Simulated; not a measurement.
# BaTiO3 (R3m): energy and pressure against volume

Aim: energy and pressure of BaTiO3 (R3m) over a wide range of volumes, and a fit.

Computed with an electronic-structure code (DFT PBE, scalar-relativistic, plane waves, PAW, unless a step's input says otherwise).

## 1. Starting point

Symmetry: R3m, No. 160, trigonal system. The conventional cell has a = 5.727 Å, b = 5.727 Å, c = 7.069 Å, α = 90.00°, β = 90.00°, γ = 120.00°. Ba (site symmetry 3m) is surrounded by 12 O at 2.78 to 2.98 Å. Ti (site symmetry 3m) is surrounded by 6 O at 1.87 to 2.21 Å. O (site symmetry m) is surrounded by 2 Ti at 1.87 to 2.21 Å.

Structure file:

```xyz
5
Lattice="2.8633 1.6531 2.3563 -2.8633 1.6531 2.3563 0.0000 -3.3062 2.3563" Properties=species:S:1:pos:R:3 pbc="T T T"
Ba    0.0000    0.0000   -0.0384
Ti    0.0000    0.0000    3.3955
O     0.0000    1.6178    2.4607
O    -1.4011   -0.8089    2.4607
O     1.4011   -0.8089    2.4607
```

An earlier run at PBE left this cell at 13.384 Å³/atom and 0.02 GPa (6×6×6 mesh).

## 2. Volume × 0.96

input.yaml reads:

```yaml
crystal:
  lattice:
    - [2.8245823451, 1.6307733773, 2.3244649467]
    - [-2.8245823451, 1.6307733773, 2.3244649467]
    - [0.0, -3.2615467547, 2.3244649466]
  atoms:
    - { symbol: Ba, position: [-0.0054253403, -0.0054253403, -0.0054253403] }
    - { symbol: Ti, position: [0.4803398289, 0.4803398289, 0.4803398289] }
    - { symbol: O, position: [0.511204722, 0.511204722, 0.0218760674] }
    - { symbol: O, position: [0.0218760674, 0.511204722, 0.511204722] }
    - { symbol: O, position: [0.511204722, 0.0218760674, 0.511204722] }
basis:
  ecutwfc: 420
  ecutrho_ratio: 4
kpoints:
  mp_grid: { grid: [6, 6, 6] }
hamiltonian:
  xc: pbe
scf:
  occupations: { method: gaussian, width: 0.05 }
output:
  forces: true
  stress: true
  eigenvalues: true
relax:
  f_tol: 0.01
  max_steps: 40
  cell: { stress_tol: 0.1, fix: [volume] }
```

Launch:

```console
$ dft run input.yaml --threads 2 --pin off --max-ram 5120MiB --backend cpu --events-out ev --progress --plain --runs-dir out
```

The program printed:

```text
Warning: RAYON_NUM_THREADS=2 ignored (pool sized by the plan → 2); use --threads N
Engine: dft, x86_64-unknown-linux-gnu
Pseudopotentials: kind: paw
Pseudopotential: Ba, paw, valence charge 10, recommended cutoff 420 eV (normal), Ba.paw
Pseudopotential: Ti, paw, valence charge 12, recommended cutoff 420 eV (normal), Ti.paw
Pseudopotential: O, paw, valence charge 6, recommended cutoff 420 eV (normal), O.paw
Functional definition: PBE
  parameter kappa = 0.804
  parameter beta = 0.06672455060314922
  exchange = pbe_x(kappa = kappa, mu = beta*pi^2/3)
  correlation = pbe_c(beta = beta)
Crystal: 5 atoms, lattice volume = 64.242 Å³
Basis set: ecut = 420 eV, 1249 PW (Γ), exchange–correlation on 54×54×54 points (8 copies of the dense FFT grid, shifted against one another)
Bands: 25, of which v1, the nominal top of the filled ones, is band 20 counted from 1 (19 counted from 0)
Symmetry: 6 space group operations
Space group: R3m (ITA 160), of the structure as read, at distance tolerance 4.0e-5 Å
k-points: 32 of 216 (time reversal used)
Non-local potential: Ba, projectors of the file, l = 0: 3, l = 1: 2, l = 2: 2, l = 3: 2
Non-local potential: Ti, projectors of the file, l = 0: 3, l = 1: 2, l = 2: 3, l = 3: 1
Non-local potential: O, projectors of the file, l = 0: 2, l = 1: 2, l = 2: 1
PAW form: soft (Blöchl's): semilocal exchange-correlation on the pseudo side does not see the compensation charge
PAW one-centre angular grid: Ba, 194 points (default); XC on 64 Gauss nodes
PAW one-centre angular grid: Ti, 590 points (default); XC on 64 Gauss nodes
PAW one-centre angular grid: O, 110 points (default); XC on 64 Gauss nodes
Initial density: superposition of atomic densities (neutral atoms: chi_scale 0, normalization atom), corrected by the library's trained network
Initial wavefunctions: pseudopotential atomic-orbital guess
Functional: x = pbe(κ = 0.804, μ = 0.2195149727645171), c = pbe(β = 0.06672455060314922)
SCF iter   1: F=—  HF=-10159.576504 eV  |F-HF|=—  |Δ(HF+E_count)|=         —  Δρ=1.40e-3  dr2=6.16e-4  ethr=1.77e-3  ⟨swp⟩=6.2  Hψ=4008  notcnv=0
preconditioner: auto → Resta (q_TF=auto, 2.521 Å⁻¹)  ε∞=5.5  [insulator: Δε(μ)=2.740 eV  Ē_g=12.308 eV  σ=0.050 eV  W_gap=1.00  n_scr=18 (ndim 8)  ℏωp=26.2 eV  f_vac=0.000  D(μ)=0.00/eV (n_scr^D=0)  ε∞_Penn≈5.5]
SCF iter   2: F=—  HF=-10159.576950 eV  |F-HF|=—  |Δ(HF+E_count)|=   4.46e-4  Δρ=7.19e-4  dr2=1.63e-4  ethr=1.54e-6  ⟨swp⟩=2.1  Hψ=1662  notcnv=0  defer=1
SCF iter   3: F=—  HF=-10159.577162 eV  |F-HF|=—  |Δ(HF+E_count)|=   2.12e-4  Δρ=1.15e-4  dr2=1.07e-5  ethr=4.07e-7  ⟨swp⟩=2.9  Hψ=1415  notcnv=0  defer=2
SCF iter   4: F=—  HF=-10159.576689 eV  |F-HF|=—  |Δ(HF+E_count)|=   4.73e-4  Δρ=5.15e-5  dr2=2.36e-6  ethr=2.68e-8  ⟨swp⟩=2.0  Hψ=1408  notcnv=0  defer=2
SCF iter   5: F=—  HF=-10159.576689 eV  |F-HF|=—  |Δ(HF+E_count)|=   3.53e-8  Δρ=1.54e-5  dr2=1.18e-7  ethr=5.89e-9  ⟨swp⟩=2.8  Hψ=1369  notcnv=0  defer=3
SCF iter   6: F=-10159.576689 eV  HF=-10159.576689 eV  |F-HF|=1.27e-9  |Δ(HF+E_count)|=   5.65e-8  Δρ=2.64e-6  dr2=2.16e-9  ethr=2.50e-10  ⟨swp⟩=8.5  Hψ=3690  notcnv=0
SCF 1 converged in 6 iterations: F = -10159.576689 eV  dr2 = 2.16e-9
relax step   1: F+E_penalty+E_count = -10159.57668939 eV  Δ(F+E_penalty+E_count) = +0.000e0 eV  max|allowed force component| = 5.192e-1 eV/Å  Δτ_max = 0.0000 Å  P = +6.896 GPa  Ω = 64.242 Å³  fix = [volume]  reactions: volume +6.896 GPa  (6 SCF iters, dr2 threshold 1.00e-7 eV, accepted)
Initial density: handed on by an earlier stage of this run
Initial wavefunctions: those handed on with the density
iter 1 solved again at ethr=7.39e-6 eV; its pass at ethr=3.10e-3 eV (dr2=2.96e-3 eV) is discarded
SCF iter   1: F=—  HF=-10159.583196 eV  |F-HF|=—  |Δ(HF+E_count)|=         —  Δρ=1.91e-3  dr2=3.17e-3  ethr=7.39e-6  ⟨swp⟩=2.0  Hψ=3764  notcnv=0
preconditioner: auto → Resta (q_TF=auto, 2.521 Å⁻¹)  ε∞=5.5  [insulator: Δε(μ)=2.717 eV  Ē_g=12.293 eV  σ=0.050 eV  W_gap=1.00  n_scr=18 (ndim 8)  ℏωp=26.2 eV  f_vac=0.000  D(μ)=0.00/eV (n_scr^D=0)  ε∞_Penn≈5.5]
SCF iter   2: F=—  HF=-10159.582528 eV  |F-HF|=—  |Δ(HF+E_count)|=   6.69e-4  Δρ=1.07e-3  dr2=1.09e-3  ethr=7.39e-6  ⟨swp⟩=1.6  Hψ=895  notcnv=0
SCF iter   3: F=—  HF=-10159.582221 eV  |F-HF|=—  |Δ(HF+E_count)|=   3.07e-4  Δρ=1.65e-4  dr2=1.81e-5  ethr=2.73e-6  ⟨swp⟩=2.0  Hψ=1177  notcnv=0
SCF iter   4: F=—  HF=-10159.581853 eV  |F-HF|=—  |Δ(HF+E_count)|=   3.68e-4  Δρ=5.75e-5  dr2=1.29e-6  ethr=4.53e-8  ⟨swp⟩=2.0  Hψ=1436  notcnv=0
iter 5 did not close the SCF: its close was put off for the readings that it lacked (scf_convergence_deferred on its scf_iter line)
SCF iter   5: F=-10159.581854 eV  HF=-10159.581854 eV  |F-HF|=1.37e-8  |Δ(HF+E_count)|=   9.87e-7  Δρ=1.37e-5  dr2=9.96e-8  ethr=3.23e-9  ⟨swp⟩=2.3  Hψ=1421  notcnv=0
SCF iter   6: F=-10159.581854 eV  HF=-10159.581854 eV  |F-HF|=6.24e-10  |Δ(HF+E_count)|=   5.16e-8  Δρ=4.53e-6  dr2=8.63e-9  ethr=2.49e-10  ⟨swp⟩=3.2  Hψ=2960  notcnv=0
SCF 2 converged in 6 iterations: F = -10159.581854 eV  dr2 = 8.63e-9
relax step   2: F+E_penalty+E_count = -10159.58185357 eV  Δ(F+E_penalty+E_count) = -5.164e-3 eV  max|allowed force component| = 5.657e-1 eV/Å  Δτ_max = 0.0249 Å  P = +6.248 GPa  Ω = 64.242 Å³  energy of the carried Pulay correction = +2.029e-15 eV  fix = [volume]  reactions: volume +6.248 GPa  (6 SCF iters, dr2 threshold 5.00e-7 eV, accepted)
iter 1 solved again at ethr=5.48e-6 eV; its pass at ethr=3.10e-3 eV (dr2=2.19e-3 eV) is discarded
SCF iter   1: F=—  HF=-10159.589793 eV  |F-HF|=—  |Δ(HF+E_count)|=         —  Δρ=1.59e-3  dr2=2.26e-3  ethr=5.48e-6  ⟨swp⟩=1.1  Hψ=3426  notcnv=0
preconditioner: auto → Resta (q_TF=auto, 2.521 Å⁻¹)  ε∞=5.6  [insulator: Δε(μ)=2.648 eV  Ē_g=12.257 eV  σ=0.050 eV  W_gap=1.00  n_scr=18 (ndim 8)  ℏωp=26.2 eV  f_vac=0.000  D(μ)=0.00/eV (n_scr^D=0)  ε∞_Penn≈5.6]
SCF iter   2: F=—  HF=-10159.589358 eV  |F-HF|=—  |Δ(HF+E_count)|=   4.35e-4  Δρ=8.59e-4  dr2=7.21e-4  ethr=5.48e-6  ⟨swp⟩=1.0  Hψ=800  notcnv=0
SCF iter   3: F=—  HF=-10159.589171 eV  |F-HF|=—  |Δ(HF+E_count)|=   1.87e-4  Δρ=9.50e-5  dr2=5.15e-6  ethr=1.80e-6  ⟨swp⟩=2.2  Hψ=1144  notcnv=0
SCF iter   4: F=—  HF=-10159.588755 eV  |F-HF|=—  |Δ(HF+E_count)|=   4.16e-4  Δρ=3.90e-5  dr2=6.62e-7  ethr=1.29e-8  ⟨swp⟩=2.0  Hψ=1441  notcnv=0
iter 5 did not close the SCF: its close was put off for the readings that it lacked (scf_convergence_deferred on its scf_iter line)
SCF iter   5: F=-10159.588755 eV  HF=-10159.588755 eV  |F-HF|=5.75e-9  |Δ(HF+E_count)|=   2.19e-7  Δρ=7.24e-6  dr2=4.66e-8  ethr=1.65e-9  ⟨swp⟩=2.2  Hψ=1395  notcnv=0
SCF iter   6: F=-10159.588755 eV  HF=-10159.588755 eV  |F-HF|=5.86e-10  |Δ(HF+E_count)|=   1.70e-8  Δρ=1.51e-6  dr2=1.05e-9  ethr=1.16e-10  ⟨swp⟩=2.4  Hψ=2438  notcnv=0
SCF 3 converged in 6 iterations: F = -10159.588755 eV  dr2 = 1.05e-9
relax step   3: F+E_penalty+E_count = -10159.58875480 eV  Δ(F+E_penalty+E_count) = -6.901e-3 eV  max|allowed force component| = 3.916e-1 eV/Å  Δτ_max = 0.0103 Å  P = +5.782 GPa  Ω = 64.242 Å³  energy of the carried Pulay correction = +1.449e-16 eV  fix = [volume]  reactions: volume +5.782 GPa  (6 SCF iters, dr2 threshold 5.00e-7 eV, accepted)
[... 10 lines left out ...]
relax step   4: F+E_penalty+E_count = -10159.59574138 eV  Δ(F+E_penalty+E_count) = -6.987e-3 eV  max|allowed force component| = 9.684e-2 eV/Å  Δτ_max = 0.0226 Å  P = +4.874 GPa  Ω = 64.242 Å³  energy of the carried Pulay correction = -1.449e-16 eV  fix = [volume]  reactions: volume +4.874 GPa  (6 SCF iters, dr2 threshold 5.00e-7 eV, accepted)
[... 11 lines left out ...]
relax step   5: F+E_penalty+E_count = -10159.59677207 eV  Δ(F+E_penalty+E_count) = -1.031e-3 eV  max|allowed force component| = 2.160e-2 eV/Å  Δτ_max = 0.0079 Å  P = +4.574 GPa  Ω = 64.242 Å³  energy of the carried Pulay correction = +7.247e-17 eV  fix = [volume]  reactions: volume +4.574 GPa  (6 SCF iters, dr2 threshold 5.00e-7 eV, accepted)
[... 11 lines left out ...]
relax step   6: F+E_penalty+E_count = -10159.59690971 eV  Δ(F+E_penalty+E_count) = -1.376e-4 eV  max|allowed force component| = 1.813e-2 eV/Å  Δτ_max = 0.0048 Å  P = +4.404 GPa  Ω = 64.242 Å³  energy of the carried Pulay correction = -1.449e-16 eV  fix = [volume]  reactions: volume +4.404 GPa  (6 SCF iters, dr2 threshold 2.92e-8 eV, accepted)
[... 11 lines left out ...]
relax step   7: F+E_penalty+E_count = -10159.59693403 eV  Δ(F+E_penalty+E_count) = -2.431e-5 eV  max|allowed force component| = 1.246e-4 eV/Å  Δτ_max = 0.0018 Å  P = +4.477 GPa  Ω = 64.242 Å³  energy of the carried Pulay correction = -1.087e-16 eV  fix = [volume]  reactions: volume +4.477 GPa  (6 SCF iters, dr2 threshold 2.05e-8 eV, accepted)
Initial wavefunctions: pseudopotential atomic-orbital guess (no wavefunctions were taken with the density)
iter 1 solved again at ethr=1.79e-8 eV; its pass at ethr=3.10e-3 eV (dr2=7.18e-6 eV) is discarded
SCF iter   1: F=—  HF=-10159.597416 eV  |F-HF|=—  |Δ(HF+E_count)|=         —  Δρ=2.72e-5  dr2=2.03e-7  ethr=1.79e-8  ⟨swp⟩=3.6  Hψ=6486  notcnv=0
preconditioner: auto → Resta (q_TF=auto, 2.521 Å⁻¹)  ε∞=5.7  [insulator: Δε(μ)=2.378 eV  Ē_g=12.113 eV  σ=0.050 eV  W_gap=1.00  n_scr=18 (ndim 8)  ℏωp=26.2 eV  f_vac=0.000  D(μ)=0.00/eV (n_scr^D=0)  ε∞_Penn≈5.7]
SCF iter   2: F=—  HF=-10159.596842 eV  |F-HF|=—  |Δ(HF+E_count)|=   5.74e-4  Δρ=1.36e-5  dr2=4.58e-8  ethr=5.09e-10  ⟨swp⟩=2.9  Hψ=1592  notcnv=0
SCF iter   3: F=—  HF=-10159.596842 eV  |F-HF|=—  |Δ(HF+E_count)|=   1.49e-8  Δρ=9.02e-6  dr2=1.91e-8  ethr=1.14e-10  ⟨swp⟩=1.2  Hψ=806  notcnv=0
SCF iter   4: F=—  HF=-10159.596842 eV  |F-HF|=—  |Δ(HF+E_count)|=   1.62e-8  Δρ=1.73e-6  dr2=1.13e-9  ethr=4.77e-11  ⟨swp⟩=2.6  Hψ=1418  notcnv=0
iter 5 did not close the SCF: its close was put off for the readings that it lacked (scf_convergence_deferred on its scf_iter line)
SCF iter   5: F=-10159.596842 eV  HF=-10159.596842 eV  |F-HF|=6.91e-11  |Δ(HF+E_count)|=  4.04e-10  Δρ=4.56e-7  dr2=1.24e-10  ethr=2.83e-12  ⟨swp⟩=2.1  Hψ=1259  notcnv=0
SCF iter   6: F=-10159.596842 eV  HF=-10159.596842 eV  |F-HF|=1.46e-11  |Δ(HF+E_count)|=  1.82e-12  Δρ=2.48e-7  dr2=2.63e-11  ethr=1.00e-12  ⟨swp⟩=3.1  Hψ=2546  notcnv=0
SCF 8 converged in 6 iterations: F = -10159.596842 eV  dr2 = 2.63e-11
relax step   8: F+E_penalty+E_count = -10159.59684196 eV  Δ(F+E_penalty+E_count) = +9.207e-5 eV  max|allowed force component| = 1.118e-4 eV/Å  Δτ_max = 0.0000 Å  P = +4.478 GPa  Ω = 64.242 Å³  fix = [volume]  reactions: volume +4.478 GPa  stress off target by 1.41e-2 GPa on what of the cell is left free  SCF on the basis re-selected at this cell (its energy is not comparable with the rows above)  (6 SCF iters)
basis re-selected at this cell: Δ(F+E_penalty+E_count) = +9.207e-5 eV, ΔP = +0.001 GPa vs the last step (what re-selecting the basis moved, of the pressure what is left beyond the Pulay correction that the steps carried, after the strain that the cell walked since its last selection, with what the two solves' SCF thresholds leave and, on support functions, any second-order correction that the steps lacked; it is no measure of the basis error at this ecutwfc). This SCF's stress stands 1.41e-2 GPa from its target on what of the cell is left free (relax.cell.stress_tol is 1.00e-1 GPa) and its largest allowed force component is 1.12e-4 eV/Å (relax.f_tol is 1.00e-2 eV/Å): within both
SCF converged after 6 iterations
Free energy (F): -10159.596842 eV
Harris-Foulkes:  -10159.596842 eV  (|F-HF|=1.46e-11)
Internal energy: -10159.596842 eV  (E = F + TS)
E sigma→0 (E₀):  -10159.596842 eV
Fermi energy:    11.416755 eV
--- Per-component energies (eV) ---
  E_band       = -140.184417
  E_kinetic    = 971.669054
  E_local      = -2116.117945  (includes V_loc(G=0)·N_el)
  E_nonlocal   = 203.905579
  E_hartree    = 828.251745
  E_xc         = -491.808514
  E_vxc        = -546.588830  (∫ρ·V_xc dr)
  E_paw        = -6744.959709  (= ΣΔE_a)
  E_vpaw       = -309.563057  (= ΣTr[D̂ρ^β])
  E_aug_tail   = 0.007350  (compensation charges beyond the density's cutoff)
  E_ewald      = -2810.544402
  E_smearing   = -0.000000  (= −TS)
  E_closure    = 0.000000  (closes the sum)
  Σ components = -10159.596842   (vs F -10159.596842, Δ=0.00e0)
--- Forces (eV/Å), atoms counted from 1 ---
  atom   1  Ba    -0.00000000     0.00000000    -0.00001212
  atom   2  Ti    -0.00000000     0.00000000    -0.00004657
  atom   3  O      0.00000000     0.00011176     0.00002011
  atom   4  O     -0.00009678    -0.00005588     0.00002011
  atom   5  O      0.00009678    -0.00005588     0.00002011
  max |Σ_I F_I| component: 1.65e-6 eV/Å
--- Stress (GPa, compression-positive) ---
        4.485230      -0.000000      -0.000000
        0.000000       4.485230       0.000000
        0.000000       0.000000       4.464056
  P = ⅓ Tr σ = 4.4782 GPa (44.782 kbar)
--- Band table (eV; the first three rows and the last of 32) ---
  k-point 0: bands = ["-46.0112", "-22.2750", "-22.2750", "-22.2709", "-14.3941", "-6.5521", "-5.8888", "-5.8888", "0.4163", "0.4163", "0.4168", "8.0417", "8.0420", "8.0420", "8.9249", "8.9249", "9.1438", "9.7609", "9.8858", "9.8858", "12.6060", "12.6060", "12.7559", "14.7170", "14.7170"]
  k-point 1: bands = ["-46.0110", "-22.2871", "-22.2745", "-22.2714", "-14.3645", "-6.5734", "-5.8806", "-5.8631", "0.4556", "0.4575", "0.5196", "7.5917", "7.9619", "7.9736", "8.6672", "8.6874", "8.9713", "9.3478", "9.7623", "9.7810", "12.6552", "12.9800", "13.0109", "14.7138", "15.3366"]
  k-point 2: bands = ["-46.0106", "-22.3130", "-22.2734", "-22.2705", "-14.3043", "-6.6972", "-5.8640", "-5.7121", "0.5373", "0.5426", "0.7228", "6.7606", "7.7208", "7.7390", "8.3491", "8.3574", "8.6527", "8.7982", "9.4621", "9.5448", "12.7259", "13.6503", "13.7496", "14.7016", "16.1264"]
  k-point 31: bands = ["-46.0086", "-22.3211", "-22.3211", "-22.3166", "-14.1301", "-5.6812", "-5.6671", "-5.6671", "-0.2977", "-0.2977", "-0.2867", "5.9128", "6.5927", "6.5927", "7.9132", "7.9132", "7.9550", "10.2099", "10.2099", "10.2282", "14.5695", "14.7070", "14.7070", "16.9407", "16.9407"]
--- Relaxed structure (7 steps of the walk, 7 accepted, 1 SCFs on fresh bases) ---
  F+E_penalty+E_count = -10159.59684196 eV   max|allowed force component| = 1.118e-4 eV/Å   (the final SCF, on the basis selected at the relaxed cell)
  cell:  # Å, volume = 64.2425 Å³
    - [2.82811275102398, 1.632811658061986, 2.318665190189258]
    - [-2.82811275102398, 1.632811658061986, 2.318665190189258]
    - [1.7772510312683165e-34, -3.265623316244938, 2.318665190104073]
  atoms:
    - { symbol: Ba, position: [-0.002476084732760562, -0.002476084732760562, -0.0024760847327605614] }
    - { symbol: Ti, position: [0.4856808578151045, 0.4856808578151045, 0.4856808578151046] }
    - { symbol: O, position: [0.5097742106015828, 0.5097742106015828, 0.016446805714490254] }
    - { symbol: O, position: [0.01644680571449031, 0.5097742106015828, 0.5097742106015829] }
    - { symbol: O, position: [0.5097742106015828, 0.01644680571449031, 0.5097742106015829] }
```

Wall time 25 s (2 threads of Intel Xeon Platinum 8488C (Sapphire Rapids), shared host); peak memory 0.45 GiB.

Step by step:

```tsv
step	energy from step 1 (meV/atom)	largest force component (eV/Å)	pressure (GPa)	volume (Å³/atom)
1	0.0	0.519	6.90	12.848
2	-1.0	0.566	6.25	12.848
3	-2.4	0.392	5.78	12.848
4	-3.8	0.097	4.87	12.848
5	-4.0	0.022	4.57	12.848
6	-4.0	0.018	4.40	12.848
7	-4.0	0.000	4.48	12.848
8	-4.0	0.000	4.48	12.848
```

Step 1 is the start. Step 8 repeats the geometry before it on a plane-wave basis chosen anew for the final cell, which leaves the energy as it was. The run keeps the 6 symmetry operations that it found, so it can't reach a distortion that breaks them.

In short: volume 12.848 Å³/atom, pressure 4.48 GPa, mesh gap 2.38 eV.

(Continued in part 2 of 4.)
